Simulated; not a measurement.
# ScGe+ (quintet): correlated methods under varied settings at distance Sc1–Ge2 = 2.259 Å

What do other methods and options give for ScGe+ (quintet) at this geometry, and how long do they take?

Computed with an electronic-structure code, Gaussian basis. Level: the settings change from run to run.

55 further runs of the same task are left out: 27 for a known fault of the program, 22 that didn't finish, 6 set aside as unsound or not needed. Runs told in other sessions of the task aren't counted.

## (1) The geometry

The geometry derives from a PBE0/def2-TZVP stationary point (not a proven minimum). One bond is set to the value named and the two fragments are kept rigid. No spin-orbit coupling is included. The filled d shell of Ge may be among the frozen orbitals whatever the setting's name suggests.

2 atoms, charge 1, spin multiplicity 5.

Atoms are counted from 1 here; the program's logs count them from 0.

Bond lengths: Sc1–Ge2 2.259 Å.

Geometry (Å):

```
Sc    0.0000    0.0000    0.0000
Ge    0.0000    0.0000    2.2590
```

## (2) MRCISD+Q(10,8)/STO-3G

File in.yaml:

```yaml
crystal:
  periodic: [false, false, false]
  atoms:
    - {symbol: Sc, position_ang: [0.000000, 0.000000, 0.000000]}
    - {symbol: Ge, position_ang: [0.000000, 0.000000, 2.259000]}
basis:
  gaussian: {orbitals: STO-3G}
total_charge: 1
magnetization: {spin_polarized: false, initial_magnetization: 4}
hamiltonian: {pseudopotentials: {relativity: none}}
correlation: {method: fic_mrcisd_q, electrons: valence, active_space: {window: {electrons: 10, orbitals: 8}}}
accuracy: high
```

Command:

```bash
> dft run in.yaml --threads 1 --pin off --events-out ev --progress --plain --max-ram 2393MiB
```

The log of the run, cut to the lines that bear on the results:

```text
Functional definition: HF
  name "HF"
  cite "Fock, Z. Phys. 61, 126 (1930) doi:10.1007/BF01340294"
  parent pbe
[...]
613 factors; integrals over basis functions are off by at most 3.5e-9 eV
[...]
mean field -76292.01034973 eV, -2803.6796677705 hartree, gradient 3.1e-8 eV, S^2 6.000000; 0 other end points of the search recorded, 0 dependent functions left out
reference -76292.01034973 eV, -2803.6796677705 hartree; 28, 24 occupied and 8, 12 virtual orbitals, 613 factors
state -76292.25245311 eV, -2803.6885649059 hartree
contracted CI cycle   1: correlation 0.00000000 eV, 0.0000000000 hartree, residual 6.93e0 eV
contracted CI cycle   2: correlation -0.99223975 eV, -0.0364641384 hartree, residual 1.58e0 eV
contracted CI cycle   3: correlation -1.04486996 eV, -0.0383982630 hartree, residual 6.44e-1 eV
contracted CI cycle   4: correlation -1.05458412 eV, -0.0387552517 hartree, residual 2.49e-1 eV
contracted CI cycle   5: correlation -1.05663946 eV, -0.0388307838 hartree, residual 1.34e-1 eV
contracted CI cycle   6: correlation -1.05710373 eV, -0.0388478456 hartree, residual 6.49e-2 eV
contracted CI cycle   7: correlation -1.05721354 eV, -0.0388518811 hartree, residual 2.79e-2 eV
contracted CI cycle   8: correlation -1.05723133 eV, -0.0388525347 hartree, residual 1.20e-2 eV
contracted CI cycle   9: correlation -1.05723480 eV, -0.0388526625 hartree, residual 5.38e-3 eV
contracted CI cycle  10: correlation -1.05723555 eV, -0.0388526899 hartree, residual 3.00e-3 eV
contracted CI cycle  11: correlation -1.05723576 eV, -0.0388526977 hartree, residual 1.47e-3 eV
contracted CI cycle  12: correlation -1.05723581 eV, -0.0388526995 hartree, residual 7.92e-4 eV
contracted CI cycle  13: correlation -1.05723583 eV, -0.0388527000 hartree, residual 3.87e-4 eV
contracted CI cycle  14: correlation -1.05723583 eV, -0.0388527001 hartree, residual 2.07e-4 eV
contracted CI cycle  15: correlation -1.05723583 eV, -0.0388527001 hartree, residual 1.02e-4 eV
contracted CI cycle  16: correlation -1.05723583 eV, -0.0388527001 hartree, residual 5.13e-5 eV
contracted CI cycle  17: correlation -1.05723583 eV, -0.0388527001 hartree, residual 2.38e-5 eV
contracted CI cycle  18: correlation -1.05723583 eV, -0.0388527001 hartree, residual 1.10e-5 eV
state -76292.25245311 eV, -2803.6885649059 hartree; corrected -76293.34958271 eV, -2803.7288836748 hartree
Total energy: -76293.34958271 eV, -2803.7288836748 hartree
```

Wall time 8 s (1 thread of Intel Xeon at 2.60GHz, shared host).

From the report: 224 determinants; active occupations 2.00, 2.00, 1.99, 1.00, 1.00, 1.00, 1.00, 0.02.

## (3) HF (ROHF)/def2-SVP

File in.yaml:

```yaml
crystal:
  periodic: [false, false, false]
  atoms:
    - {symbol: Sc, position_ang: [0.000000, 0.000000, 0.000000]}
    - {symbol: Ge, position_ang: [0.000000, 0.000000, 2.259000]}
basis:
  gaussian: {orbitals: def2-SVP}
total_charge: 1
magnetization: {spin_polarized: false, initial_magnetization: 4}
hamiltonian: {xc: hf}
scf: {lower_state_search: light}
output: {forces: true, orbitals: {seedname: orbitals}}
```

Launched as before.

The log of the run, cut to the lines that bear on the results:

```text
Functional definition: HF
  name "HF"
  cite "Fock, Z. Phys. 61, 126 (1930) doi:10.1007/BF01340294"
  parent pbe
[...]
664 factors; integrals over basis functions are off by at most 7.2e-4 eV
[...]
mean field -77130.34141141 eV, -2834.4877660462 hartree, gradient 9.4e-6 eV, S^2 6.000000; 2 other end points of the search recorded, 0 dependent functions left out
[...]
reference -77130.34141141 eV, -2834.4877660462 hartree; 28, 24 occupied and 35, 39 virtual orbitals, 664 factors
Total energy: -77130.34141141 eV, -2834.4877660462 hartree
Atom 0 at     0.000000     0.000000     0.000000 Å, force     0.000000    -0.000000    -4.555379 eV/Å
Atom 1 at     0.000000     0.000000     2.259000 Å, force    -0.000000     0.000000     4.555379 eV/Å
Dipole moment:     0.000000    -0.000000    -1.656278 e Å
```

Run time: 5.5 s. Hardware: 1 thread of Intel Xeon at 2.60GHz, shared host.

## (4) MP2 on ROHF/def2-SVP

Edit in.yaml of step 3 so:

```diff
@@ -9,4 +9,3 @@
 magnetization: {spin_polarized: false, initial_magnetization: 4}
-hamiltonian: {xc: hf}
-scf: {lower_state_search: light}
-output: {forces: true, orbitals: {seedname: orbitals}}
+correlation: {method: mp2, electrons: outside_noble_gas}
+accuracy: high
```

Same command.

The log of the run, cut to the lines that bear on the results:

```text
Functional definition: HF
  name "HF"
  cite "Fock, Z. Phys. 61, 126 (1930) doi:10.1007/BF01340294"
  parent pbe
[...]
1186 factors; integrals over basis functions are off by at most 4.3e-9 eV
[...]
mean field -77130.34146538 eV, -2834.4877680294 hartree, gradient 1.9e-8 eV, S^2 6.000000; 13 other end points of the search recorded, 0 dependent functions left out
[...]
23 core orbitals not correlated: weight in the atoms' cores, before any rotation towards them, 0.998 or more for the frozen orbitals, at most 0.001 for the correlated occupied ones
reference -77130.34146538 eV, -2834.4877680294 hartree; 5, 1 occupied and 35, 39 virtual orbitals, 1186 factors
second order -1.82314302 eV of doubles, -0.02245978 eV of singles
Total energy: -77132.18706818 eV, -2834.5555926813 hartree
```

Run time: 23 s. Hardware: 1 thread of Intel Xeon at 2.60GHz, shared host; peak memory 0.25 GiB.

## (5) All runs side by side

Where basis and cores are those of an earlier FCI/def2-SVP run (-77132.8893 eV), and the records show the same count of frozen orbitals and kind of state, the miss against it is given; a blank cell means that this couldn't be shown.

```csv
level,correlated,functions,energy (eV),from FCI (meV),time
"MRCISD+Q(10,8)/STO-3G",valence,36,-76293.3496,,8 s
HF (ROHF)/def2-SVP,,63,-77130.3414,2547.9,5.5 s
MP2 on ROHF/def2-SVP,outside noble gas,63,-77132.1871,702.2,23 s
```

## (6) Results

```
quantity                       value
    runs                           3
quickest   HF (ROHF)/def2-SVP, 5.5 s
 slowest  MP2 on ROHF/def2-SVP, 23 s
```

What this shows: MP2 on ROHF/def2-SVP took 4 times as long as HF (ROHF)/def2-SVP; the jobs differ in more than the method. Hartree-Fock, CASSCF and CASCI lack dynamic correlation by design.
